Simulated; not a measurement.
**CsBa3: energies, forces and stress near the listed structure**

A set of self-consistent runs on CsBa3 under moves of single atoms, random distortions, further strains and shifts, to map its energy surface near the listed cell.

Method: DFT PBEsol, scalar-relativistic, plane waves, PAW.

## (1) Starting point

The structure is cubic, space group Fm-3m (No. 225). The conventional cell has a = 10.443 Å, b = 10.443 Å, c = 10.443 Å, α = 90.00°, β = 90.00°, γ = 90.00°.

Structure file:

```
CELL_PARAMETERS angstrom
0.00000 5.22128 5.22128
5.22128 0.00000 5.22128
5.22128 5.22128 0.00000
ATOMIC_POSITIONS crystal
Cs 0.00000 0.00000 0.00000
Ba 0.25000 0.25000 0.25000
Ba 0.75000 0.75000 0.75000
Ba 0.50000 0.50000 0.50000
```

The structure comes from the Materials Project (structure only).

## (2) A distortion that keeps the symmetry

The change: strain xx, yy, zz, yz, xz, xy = +0.3, +0.3, +0.3, +0.0, +0.0, +0.0 %.

The input, input.yaml:

```yaml
crystal:
  lattice:
    - [0.0, 5.2345982742, 5.2345982742]
    - [5.2345982742, 0.0, 5.2345982742]
    - [5.2345982742, 5.2345982742, 0.0]
  atoms:
    - { symbol: Cs, position: [0.0, 0.0, 0.0] }
    - { symbol: Ba, position: [0.25, 0.25, 0.25] }
    - { symbol: Ba, position: [0.75, 0.75, 0.75] }
    - { symbol: Ba, position: [0.5, 0.5, 0.5] }
basis:
  ecutwfc: 420
kpoints:
  mp_grid: { grid: [8, 8, 8] }
hamiltonian:
  xc: pbesol
scf:
  occupations: { method: gaussian, width: 0.1 }
output:
  forces: true
  stress: true
  eigenvalues: true
```

Launch:

```console
> dft run input.yaml --threads 1 --pin off --max-ram 1331MiB --backend cpu --events-out ev --progress --plain --runs-dir out
```

Standard output:

```text
Warning: RAYON_NUM_THREADS=1 ignored (pool sized by the plan → 1); use --threads N
Engine: dft, x86_64-unknown-linux-gnu
Pseudopotentials: kind: paw
Pseudopotential: Cs, paw, valence charge 9, recommended cutoff 420 eV (normal), Cs.paw
Pseudopotential: Ba, paw, valence charge 10, recommended cutoff 420 eV (normal), Ba.paw
Functional definition: PBEsol
  exchange = pbesol_x
  correlation = pbesol_c
Crystal: 4 atoms, lattice volume = 286.867 Å³
Basis set: ecut = 420 eV, 5601 PW (Γ), exchange–correlation on 100×100×100 points (8 copies of the dense FFT grid, shifted against one another)
Bands: 24, of which v1, the nominal top of the filled ones, is band 20 counted from 1 (19 counted from 0)
Symmetry: 48 space group operations
Space group: Fm-3m (ITA 225), of the structure as read, at distance tolerance 6.6e-5 Å
k-points: 29 of 512
Non-local potential: Cs, projectors of the file, l = 0: 3, l = 1: 2, l = 2: 2, l = 3: 2
Non-local potential: Ba, projectors of the file, l = 0: 3, l = 1: 2, l = 2: 2, l = 3: 2
PAW form: soft (Blöchl's): semilocal exchange-correlation on the pseudo side does not see the compensation charge
PAW frozen core: Cs, regenerated for the run's functional, and the local potential with it (the file was generated under x = pbe(κ = 0.804, μ = 0.2195149727645171), c = pbe(β = 0.06672455060314922))
PAW frozen core: Ba, regenerated for the run's functional, and the local potential with it (the file was generated under x = pbe(κ = 0.804, μ = 0.2195149727645171), c = pbe(β = 0.06672455060314922))
PAW one-centre angular grid: Cs, 194 points (default); XC on 64 Gauss nodes
PAW one-centre angular grid: Ba, 194 points (default); XC on 64 Gauss nodes
Initial density: superposition of atomic densities (neutral atoms: chi_scale 0, normalization atom), corrected by the library's trained network
Initial wavefunctions: pseudopotential atomic-orbital guess
Functional: x = pbesol(κ = 0.804, μ = 0.12345679012345678), c = pbesol(β = 0.046)
SCF iter   1: F=—  HF=-23172.947254 eV  |F-HF|=—  |Δ(HF+E_count)|=         —  Δρ=1.43e-3  dr2=5.06e-3  ethr=1.77e-3  ⟨swp⟩=9.0  Hψ=3905  notcnv=0
preconditioner: auto → Kerker (q_TF=auto, 1.956 Å⁻¹)  [metal: Δε(μ)=0.007 eV  Ē_g=1.261 eV  σ=0.100 eV  W_gap=0.04  n_scr=26 (ndim 8)  ℏωp=5.8 eV  f_vac=0.000  D(μ)=8.80/eV (n_scr^D=58)]
SCF iter   2: F=—  HF=-23172.948598 eV  |F-HF|=—  |Δ(HF+E_count)|=   1.34e-3  Δρ=8.75e-4  dr2=2.13e-3  ethr=1.30e-5  ⟨swp⟩=2.7  Hψ=1510  notcnv=0
SCF iter   3: F=—  HF=-23172.948859 eV  |F-HF|=—  |Δ(HF+E_count)|=   2.61e-4  Δρ=1.73e-4  dr2=1.59e-4  ethr=5.47e-6  ⟨swp⟩=3.0  Hψ=1292  notcnv=0
SCF iter   4: F=—  HF=-23172.948867 eV  |F-HF|=—  |Δ(HF+E_count)|=   7.60e-6  Δρ=4.89e-5  dr2=2.17e-5  ethr=4.08e-7  ⟨swp⟩=2.1  Hψ=808  notcnv=0
SCF iter   5: F=—  HF=-23172.948825 eV  |F-HF|=—  |Δ(HF+E_count)|=   4.18e-5  Δρ=1.73e-5  dr2=1.74e-6  ethr=5.57e-8  ⟨swp⟩=2.4  Hψ=1027  notcnv=0
SCF iter   6: F=—  HF=-23172.948824 eV  |F-HF|=—  |Δ(HF+E_count)|=   4.13e-7  Δρ=5.10e-6  dr2=2.90e-7  ethr=4.46e-9  ⟨swp⟩=2.0  Hψ=1013  notcnv=0
SCF iter   7: F=-23172.948824 eV  HF=-23172.948824 eV  |F-HF|=2.07e-8  |Δ(HF+E_count)|=   8.55e-8  Δρ=1.90e-6  dr2=2.95e-8  ethr=2.56e-10  ⟨swp⟩=9.1  Hψ=3935  notcnv=0
SCF 1 converged in 7 iterations: F = -23172.948824 eV  dr2 = 2.95e-8
SCF converged after 7 iterations
Free energy (F): -23172.948824 eV
Harris-Foulkes:  -23172.948824 eV  (|F-HF|=2.07e-8)
Internal energy: -23172.904895 eV  (E = F + TS)
E sigma→0 (E₀):  -23172.926860 eV
Entropy (-TS):   -0.043929 eV (-10.982 meV/atom)
Fermi energy:    4.693041 eV
--- Per-component energies (eV) ---
  E_band       = -359.277643
  E_kinetic    = 638.360938
  E_local      = -1536.690586  (includes V_loc(G=0)·N_el)
  E_nonlocal   = 206.396236
  E_hartree    = 493.879116
  E_xc         = -665.306836
  E_vxc        = -522.430080  (∫ρ·V_xc dr)
  E_paw        = -20404.895211  (= ΣΔE_a)
  E_vpaw       = -132.671663  (= ΣTr[D̂ρ^β])
  E_aug_tail   = -0.000007  (compensation charges beyond the density's cutoff)
  E_ewald      = -1905.247004
  E_core_change = 0.598459  (= ΣΔE_core)
  E_smearing   = -0.043929  (= −TS)
  E_closure    = -0.000000  (closes the sum)
  Σ components = -23172.948824   (vs F -23172.948824, Δ=0.00e0)
--- Forces (eV/Å), atoms counted from 1 ---
  atom   1  Cs    -0.00000000     0.00000000     0.00000000
  atom   2  Ba    -0.00000000     0.00000000    -0.00000000
  atom   3  Ba     0.00000000     0.00000000     0.00000000
  atom   4  Ba     0.00000000    -0.00000000    -0.00000000
  max |Σ_I F_I| component: 1.16e-18 eV/Å
--- Stress (GPa, compression-positive) ---
       -0.529488      -0.000000      -0.000000
       -0.000000      -0.529488      -0.000000
       -0.000000       0.000000      -0.529488
  P = ⅓ Tr σ = -0.5295 GPa (-5.295 kbar)
--- Band table (eV; the first three rows and the last of 29) ---
  k-point 0: bands = ["-24.5830", "-24.5771", "-24.4331", "-18.1175", "-9.7287", "-9.7287", "-9.7287", "-9.7263", "-9.7263", "-9.7263", "-9.5384", "-9.5384", "-9.5384", "-4.9695", "-4.9695", "-4.9695", "2.1787", "4.4312", "4.4312", "5.2622", "5.2622", "5.2622", "5.2756", "5.2756"]
  k-point 1: bands = ["-24.5826", "-24.5773", "-24.4333", "-18.1176", "-9.7436", "-9.7370", "-9.7370", "-9.7194", "-9.7194", "-9.7091", "-9.5410", "-9.5370", "-9.5370", "-4.9705", "-4.9693", "-4.9693", "2.2773", "4.4870", "4.4870", "5.0917", "5.1453", "5.2464", "5.2464", "5.3008"]
  k-point 2: bands = ["-24.5818", "-24.5778", "-24.4337", "-18.1176", "-9.7506", "-9.7458", "-9.7458", "-9.7140", "-9.7140", "-9.6978", "-9.5458", "-9.5337", "-9.5337", "-4.9729", "-4.9690", "-4.9690", "2.5581", "4.6420", "4.6420", "4.6933", "4.9169", "5.2605", "5.2605", "5.3116"]
  k-point 28: bands = ["-24.5793", "-24.5793", "-24.4347", "-18.1177", "-9.7873", "-9.7440", "-9.7440", "-9.7381", "-9.6818", "-9.6816", "-9.5419", "-9.5419", "-9.5217", "-4.9722", "-4.9722", "-4.9662", "3.8613", "3.9534", "3.9534", "4.3142", "5.3391", "5.3391", "5.5606", "5.5774"]
```

It took 11 s on 1 thread of an x86-64 CPU, shared host; peak memory 0.63 GiB.

## (3) A random distortion, cell strained

Against the listed cell: strain xx, yy, zz, yz, xz, xy = -2.0, +0.1, -0.8, +2.0, -1.4, -0.7 %; atoms moved by 0.06 Å root mean square, at most 0.08 Å.

The input, input.yaml:

```yaml
crystal:
  lattice:
    - [-0.1090204099, 5.3303044099, 5.2827385127]
    - [5.0460054961, 0.0671979251, 5.1065201777]
    - [5.0805703962, 5.188650975, 0.032633025]
  atoms:
    - { symbol: Cs, position: [0.0007852475, -0.0047344676, 0.0016585959] }
    - { symbol: Ba, position: [0.2542767258, 0.256002355, 0.2377252415] }
    - { symbol: Ba, position: [0.7388877908, 0.7542824715, 0.7572587509] }
    - { symbol: Ba, position: [0.5060492783, 0.4944505987, 0.5033564541] }
basis:
  ecutwfc: 420
kpoints:
  mp_grid: { grid: [6, 6, 6] }
hamiltonian:
  xc: pbesol
scf:
  occupations: { method: gaussian, width: 0.1 }
output:
  forces: true
  stress: true
  eigenvalues: true
  populations: true
```

Launch:

```console
> dft run input.yaml --threads 1 --pin off --max-ram 1331MiB --backend cpu --events-out ev --progress --plain --runs-dir out
```

Standard output:

```text
Warning: RAYON_NUM_THREADS=1 ignored (pool sized by the plan → 1); use --threads N
Engine: dft, x86_64-unknown-linux-gnu
Pseudopotentials: kind: paw
Pseudopotential: Cs, paw, valence charge 9, recommended cutoff 420 eV (normal), Cs.paw
Pseudopotential: Ba, paw, valence charge 10, recommended cutoff 420 eV (normal), Ba.paw
Functional definition: PBEsol
  exchange = pbesol_x
  correlation = pbesol_c
Crystal: 4 atoms, lattice volume = 276.809 Å³
Basis set: ecut = 420 eV, 5393 PW (Γ), exchange–correlation on 108×96×100 points (8 copies of the dense FFT grid, shifted against one another)
Bands: 24, of which v1, the nominal top of the filled ones, is band 20 counted from 1 (19 counted from 0)
Symmetry: 1 space group operations
Space group: P1 (ITA 1), of the structure as read, at distance tolerance 6.5e-5 Å
k-points: 112 of 216 (time reversal used)
Non-local potential: Cs, projectors of the file, l = 0: 3, l = 1: 2, l = 2: 2, l = 3: 2
Non-local potential: Ba, projectors of the file, l = 0: 3, l = 1: 2, l = 2: 2, l = 3: 2
PAW form: soft (Blöchl's): semilocal exchange-correlation on the pseudo side does not see the compensation charge
PAW frozen core: Cs, regenerated for the run's functional, and the local potential with it (the file was generated under x = pbe(κ = 0.804, μ = 0.2195149727645171), c = pbe(β = 0.06672455060314922))
PAW frozen core: Ba, regenerated for the run's functional, and the local potential with it (the file was generated under x = pbe(κ = 0.804, μ = 0.2195149727645171), c = pbe(β = 0.06672455060314922))
PAW one-centre angular grid: Cs, 194 points (default); XC on 64 Gauss nodes
PAW one-centre angular grid: Ba, 194 points (default); XC on 64 Gauss nodes
Initial density: superposition of atomic densities (neutral atoms: chi_scale 0, normalization atom), corrected by the library's trained network
Initial wavefunctions: pseudopotential atomic-orbital guess
Functional: x = pbesol(κ = 0.804, μ = 0.12345679012345678), c = pbesol(β = 0.046)
SCF iter   1: F=—  HF=-23172.950412 eV  |F-HF|=—  |Δ(HF+E_count)|=         —  Δρ=1.52e-3  dr2=5.80e-3  ethr=1.77e-3  ⟨swp⟩=8.6  Hψ=14971  notcnv=0
preconditioner: auto → Kerker (q_TF=auto, 1.968 Å⁻¹)  [metal: Δε(μ)=0.003 eV  Ē_g=1.265 eV  σ=0.100 eV  W_gap=0.02  n_scr=28 (ndim 8)  ℏωp=5.9 eV  f_vac=0.000  D(μ)=8.41/eV (n_scr^D=58)]
SCF iter   2: F=—  HF=-23172.951802 eV  |F-HF|=—  |Δ(HF+E_count)|=   1.39e-3  Δρ=9.40e-4  dr2=2.61e-3  ethr=1.49e-5  ⟨swp⟩=2.7  Hψ=5809  notcnv=0
SCF iter   3: F=—  HF=-23172.951946 eV  |F-HF|=—  |Δ(HF+E_count)|=   1.44e-4  Δρ=1.92e-4  dr2=2.13e-4  ethr=6.69e-6  ⟨swp⟩=3.0  Hψ=4952  notcnv=0
SCF iter   4: F=—  HF=-23172.951939 eV  |F-HF|=—  |Δ(HF+E_count)|=   7.26e-6  Δρ=5.77e-5  dr2=3.51e-5  ethr=5.46e-7  ⟨swp⟩=2.0  Hψ=3010  notcnv=0
SCF iter   5: F=—  HF=-23172.951874 eV  |F-HF|=—  |Δ(HF+E_count)|=   6.52e-5  Δρ=2.16e-5  dr2=3.41e-6  ethr=9.01e-8  ⟨swp⟩=2.0  Hψ=3483  notcnv=0
SCF iter   6: F=—  HF=-23172.951873 eV  |F-HF|=—  |Δ(HF+E_count)|=   8.33e-7  Δρ=6.16e-6  dr2=4.32e-7  ethr=8.75e-9  ⟨swp⟩=2.0  Hψ=3117  notcnv=0
SCF iter   7: F=-23172.951873 eV  HF=-23172.951873 eV  |F-HF|=1.64e-8  |Δ(HF+E_count)|=   1.14e-7  Δρ=1.83e-6  dr2=2.64e-8  ethr=2.56e-10  ⟨swp⟩=9.6  Hψ=15611  notcnv=0
SCF 1 converged in 7 iterations: F = -23172.951873 eV  dr2 = 2.64e-8
SCF converged after 7 iterations
Free energy (F): -23172.951873 eV
Harris-Foulkes:  -23172.951873 eV  (|F-HF|=1.64e-8)
Internal energy: -23172.910175 eV  (E = F + TS)
E sigma→0 (E₀):  -23172.931024 eV
Entropy (-TS):   -0.041697 eV (-10.424 meV/atom)
Fermi energy:    4.923847 eV
--- Per-component energies (eV) ---
  E_band       = -348.380832
  E_kinetic    = 639.268628
  E_local      = -1505.045366  (includes V_loc(G=0)·N_el)
  E_nonlocal   = 206.578823
  E_hartree    = 483.347327
  E_xc         = -665.825211
  E_vxc        = -523.150205  (∫ρ·V_xc dr)
  E_paw        = -20404.964689  (= ΣΔE_a)
  E_vpaw       = -132.727221  (= ΣTr[D̂ρ^β])
  E_aug_tail   = -0.000007  (compensation charges beyond the density's cutoff)
  E_ewald      = -1926.868140
  E_core_change = 0.598459  (= ΣΔE_core)
  E_smearing   = -0.041697  (= −TS)
  E_closure    = 0.000000  (closes the sum)
  Σ components = -23172.951873   (vs F -23172.951873, Δ=0.00e0)
--- Forces (eV/Å), atoms counted from 1 ---
  atom   1  Cs     0.02962031    -0.04077105     0.03016263
  atom   2  Ba     0.01834123     0.07974433    -0.06146761
  atom   3  Ba    -0.06628041     0.05137539     0.01167398
  atom   4  Ba     0.01831855    -0.09034859     0.01963094
  max |Σ_I F_I| component: 3.15e-7 eV/Å
--- Stress (GPa, compression-positive) ---
       -0.315800       0.080023       0.168046
        0.080023      -0.341965      -0.288861
        0.168046      -0.288861      -0.338790
  P = ⅓ Tr σ = -0.3322 GPa (-3.322 kbar)
--- Band table (eV; the first three rows and the last of 112) ---
  k-point 0: bands = ["-24.2737", "-24.2654", "-24.1226", "-17.8761", "-9.4597", "-9.4404", "-9.4329", "-9.4291", "-9.4229", "-9.4017", "-9.2433", "-9.2271", "-9.2095", "-4.7482", "-4.7332", "-4.7216", "2.3965", "4.6173", "4.6400", "5.4266", "5.4612", "5.5551", "5.5731", "5.5844"]
  k-point 1: bands = ["-24.2729", "-24.2657", "-24.1231", "-17.8761", "-9.4711", "-9.4584", "-9.4313", "-9.4223", "-9.4101", "-9.3950", "-9.2397", "-9.2245", "-9.2149", "-4.7483", "-4.7345", "-4.7215", "2.5815", "4.7145", "4.7541", "5.2516", "5.3529", "5.4329", "5.4787", "5.5241"]
  k-point 2: bands = ["-24.2712", "-24.2664", "-24.1241", "-17.8762", "-9.4766", "-9.4702", "-9.4408", "-9.4134", "-9.4033", "-9.3913", "-9.2322", "-9.2251", "-9.2154", "-4.7487", "-4.7366", "-4.7212", "3.0856", "4.6242", "4.9597", "5.0553", "5.1049", "5.4097", "5.5272", "5.5345"]
  k-point 111: bands = ["-24.2704", "-24.2671", "-24.1243", "-17.8763", "-9.4905", "-9.4430", "-9.4413", "-9.4176", "-9.4118", "-9.3982", "-9.2384", "-9.2282", "-9.2000", "-4.7507", "-4.7360", "-4.7207", "3.6679", "3.9113", "5.1973", "5.2915", "5.3072", "5.3461", "5.4457", "5.6718"]
--- Löwdin populations: 4 sites ---
  site symbol       q [e]
     0     Cs      9.1583
     1     Ba      9.3743
     2     Ba      9.3733
     3     Ba      9.4527
  spilling = 0.042088 (of n_electrons = 39.000000)
```

Run time: 57 s. Hardware: 1 thread of an x86-64 CPU, shared host; peak memory 0.91 GiB.

Per atom:

| atom | Löwdin electrons |
| --- | --- |
| Cs1 | 9.16 |
| Ba2 | 9.37 |
| Ba3 | 9.37 |
| Ba4 | 9.45 |

The Löwdin counts miss 1.64 of the 39 electrons, which the atomic orbitals do not span, so they are no charges.

## (4) A change within a subgroup

What differs from the listed cell: strain xx, yy, zz, yz, xz, xy = +1.7, -4.3, +1.7, +0.0, +0.0, +0.0 %.

The input, input.yaml:

```yaml
crystal:
  lattice:
    - [0.0, 4.9966643623, 5.3099414023]
    - [5.3099414023, 0.0, 5.3099414023]
    - [5.3099414023, 4.9966643623, 0.0]
  atoms:
    - { symbol: Cs, position: [0.0, 0.0, 0.0] }
    - { symbol: Ba, position: [0.25, 0.25, 0.25] }
    - { symbol: Ba, position: [0.75, 0.75, 0.75] }
    - { symbol: Ba, position: [0.5, 0.5, 0.5] }
basis:
  ecutwfc: 420
kpoints:
  mp_grid: { grid: [6, 6, 6] }
hamiltonian:
  xc: pbesol
scf:
  occupations: { method: gaussian, width: 0.1 }
output:
  forces: true
  stress: true
  eigenvalues: true
  populations: true
```

Launch:

```console
> dft run input.yaml --threads 1 --pin off --max-ram 1331MiB --backend cpu --events-out ev --progress --plain --runs-dir out
```

Standard output:

```text
Warning: RAYON_NUM_THREADS=1 ignored (pool sized by the plan → 1); use --threads N
Engine: dft, x86_64-unknown-linux-gnu
Pseudopotentials: kind: paw
Pseudopotential: Cs, paw, valence charge 9, recommended cutoff 420 eV (normal), Cs.paw
Pseudopotential: Ba, paw, valence charge 10, recommended cutoff 420 eV (normal), Ba.paw
Functional definition: PBEsol
  exchange = pbesol_x
  correlation = pbesol_c
Crystal: 4 atoms, lattice volume = 281.767 Å³
Basis set: ecut = 420 eV, 5521 PW (Γ), exchange–correlation on 100×108×100 points (8 copies of the dense FFT grid, shifted against one another)
Bands: 24, of which v1, the nominal top of the filled ones, is band 20 counted from 1 (19 counted from 0)
Symmetry: 16 space group operations
Space group: I4/mmm (ITA 139), of the structure as read, at distance tolerance 6.6e-5 Å
k-points: 30 of 216
Non-local potential: Cs, projectors of the file, l = 0: 3, l = 1: 2, l = 2: 2, l = 3: 2
Non-local potential: Ba, projectors of the file, l = 0: 3, l = 1: 2, l = 2: 2, l = 3: 2
PAW form: soft (Blöchl's): semilocal exchange-correlation on the pseudo side does not see the compensation charge
PAW frozen core: Cs, regenerated for the run's functional, and the local potential with it (the file was generated under x = pbe(κ = 0.804, μ = 0.2195149727645171), c = pbe(β = 0.06672455060314922))
PAW frozen core: Ba, regenerated for the run's functional, and the local potential with it (the file was generated under x = pbe(κ = 0.804, μ = 0.2195149727645171), c = pbe(β = 0.06672455060314922))
PAW one-centre angular grid: Cs, 194 points (default); XC on 64 Gauss nodes
PAW one-centre angular grid: Ba, 194 points (default); XC on 64 Gauss nodes
Initial density: superposition of atomic densities (neutral atoms: chi_scale 0, normalization atom), corrected by the library's trained network
Initial wavefunctions: pseudopotential atomic-orbital guess
Functional: x = pbesol(κ = 0.804, μ = 0.12345679012345678), c = pbesol(β = 0.046)
SCF iter   1: F=—  HF=-23172.961003 eV  |F-HF|=—  |Δ(HF+E_count)|=         —  Δρ=1.50e-3  dr2=5.45e-3  ethr=1.77e-3  ⟨swp⟩=9.2  Hψ=4146  notcnv=0
preconditioner: auto → Kerker (q_TF=auto, 1.962 Å⁻¹)  [metal: Δε(μ)=0.017 eV  Ē_g=1.272 eV  σ=0.100 eV  W_gap=0.09  n_scr=26 (ndim 8)  ℏωp=5.9 eV  f_vac=0.000  D(μ)=7.95/eV (n_scr^D=58)]
SCF iter   2: F=—  HF=-23172.962540 eV  |F-HF|=—  |Δ(HF+E_count)|=   1.54e-3  Δρ=9.28e-4  dr2=2.48e-3  ethr=1.40e-5  ⟨swp⟩=2.6  Hψ=1601  notcnv=0
SCF iter   3: F=—  HF=-23172.962770 eV  |F-HF|=—  |Δ(HF+E_count)|=   2.31e-4  Δρ=1.87e-4  dr2=1.77e-4  ethr=6.37e-6  ⟨swp⟩=3.0  Hψ=1318  notcnv=0
SCF iter   4: F=—  HF=-23172.962773 eV  |F-HF|=—  |Δ(HF+E_count)|=   2.48e-6  Δρ=5.19e-5  dr2=2.72e-5  ethr=4.53e-7  ⟨swp⟩=2.2  Hψ=853  notcnv=0
SCF iter   5: F=—  HF=-23172.962766 eV  |F-HF|=—  |Δ(HF+E_count)|=   6.66e-6  Δρ=2.33e-5  dr2=3.26e-6  ethr=6.99e-8  ⟨swp⟩=2.1  Hψ=920  notcnv=0
SCF iter   6: F=—  HF=-23172.962765 eV  |F-HF|=—  |Δ(HF+E_count)|=   9.20e-7  Δρ=5.97e-6  dr2=3.80e-7  ethr=8.35e-9  ⟨swp⟩=2.0  Hψ=839  notcnv=0
SCF iter   7: F=-23172.962765 eV  HF=-23172.962765 eV  |F-HF|=1.14e-8  |Δ(HF+E_count)|=   1.05e-7  Δρ=1.74e-6  dr2=2.04e-8  ethr=2.56e-10  ⟨swp⟩=9.5  Hψ=4120  notcnv=0
SCF 1 converged in 7 iterations: F = -23172.962765 eV  dr2 = 2.04e-8
SCF converged after 7 iterations
Free energy (F): -23172.962765 eV
Harris-Foulkes:  -23172.962765 eV  (|F-HF|=1.14e-8)
Internal energy: -23172.923302 eV  (E = F + TS)
E sigma→0 (E₀):  -23172.943034 eV
Entropy (-TS):   -0.039463 eV (-9.866 meV/atom)
Fermi energy:    4.809135 eV
--- Per-component energies (eV) ---
  E_band       = -353.832621
  E_kinetic    = 638.758678
  E_local      = -1519.968696  (includes V_loc(G=0)·N_el)
  E_nonlocal   = 206.490238
  E_hartree    = 488.177438
  E_xc         = -665.548487
  E_vxc        = -522.766301  (∫ρ·V_xc dr)
  E_paw        = -20404.931019  (= ΣΔE_a)
  E_vpaw       = -132.701650  (= ΣTr[D̂ρ^β])
  E_aug_tail   = -0.000007  (compensation charges beyond the density's cutoff)
  E_ewald      = -1916.499906
  E_core_change = 0.598459  (= ΣΔE_core)
  E_smearing   = -0.039463  (= −TS)
  E_closure    = 0.000000  (closes the sum)
  Σ components = -23172.962765   (vs F -23172.962765, Δ=0.00e0)
--- Forces (eV/Å), atoms counted from 1 ---
  atom   1  Cs    -0.00000000     0.00000000     0.00000000
  atom   2  Ba     0.00000000     0.00000000     0.00000000
  atom   3  Ba     0.00000000     0.00000000     0.00000000
  atom   4  Ba     0.00000000     0.00000000     0.00000000
  max |Σ_I F_I| component: 2.17e-29 eV/Å
--- Stress (GPa, compression-positive) ---
       -0.459576      -0.000000       0.000000
        0.000000      -0.384216       0.000000
        0.000000       0.000000      -0.459576
  P = ⅓ Tr σ = -0.4345 GPa (-4.345 kbar)
--- Band table (eV; the first three rows and the last of 30) ---
  k-point 0: bands = ["-24.4264", "-24.4194", "-24.2787", "-18.0001", "-9.5922", "-9.5833", "-9.5833", "-9.5709", "-9.5709", "-9.5591", "-9.3964", "-9.3774", "-9.3774", "-4.8595", "-4.8526", "-4.8526", "2.2862", "4.4878", "4.5734", "5.3367", "5.3367", "5.3742", "5.3742", "5.4728"]
  k-point 1: bands = ["-24.4257", "-24.4197", "-24.2790", "-18.0001", "-9.6036", "-9.5926", "-9.5862", "-9.5684", "-9.5645", "-9.5449", "-9.3967", "-9.3800", "-9.3746", "-4.8603", "-4.8536", "-4.8523", "2.4637", "4.5896", "4.6750", "5.1317", "5.1479", "5.3626", "5.3799", "5.3998"]
  k-point 2: bands = ["-24.4241", "-24.4207", "-24.2797", "-18.0002", "-9.6039", "-9.6031", "-9.5971", "-9.5596", "-9.5591", "-9.5429", "-9.3975", "-9.3804", "-9.3690", "-4.8625", "-4.8545", "-4.8517", "2.9492", "4.4539", "4.8530", "4.9403", "5.0143", "5.3356", "5.3892", "5.4841"]
  k-point 29: bands = ["-24.4222", "-24.4217", "-24.2805", "-18.0003", "-9.6423", "-9.6423", "-9.5997", "-9.5323", "-9.5323", "-9.5116", "-9.4384", "-9.3578", "-9.3578", "-4.8689", "-4.8484", "-4.8484", "3.9753", "4.0020", "4.0982", "4.4079", "5.5269", "5.7638", "5.7638", "5.8281"]
--- Löwdin populations: 4 sites ---
  site symbol       q [e]
     0     Cs      9.1696
     1     Ba      9.3889
     2     Ba      9.3889
     3     Ba      9.4659
  spilling = 0.040685 (of n_electrons = 39.000000)
```

Run time: 12 s. Hardware: 1 thread of an x86-64 CPU, shared host; peak memory 0.63 GiB.

Per atom:

| atom | Löwdin electrons |
| --- | --- |
| Cs1 | 9.17 |
| Ba2 | 9.39 |
| Ba3 | 9.39 |
| Ba4 | 9.47 |

The Löwdin counts miss 1.59 of the 39 electrons, which the atomic orbitals do not span, so they are no charges.

(Continued in part 2 of 2.)
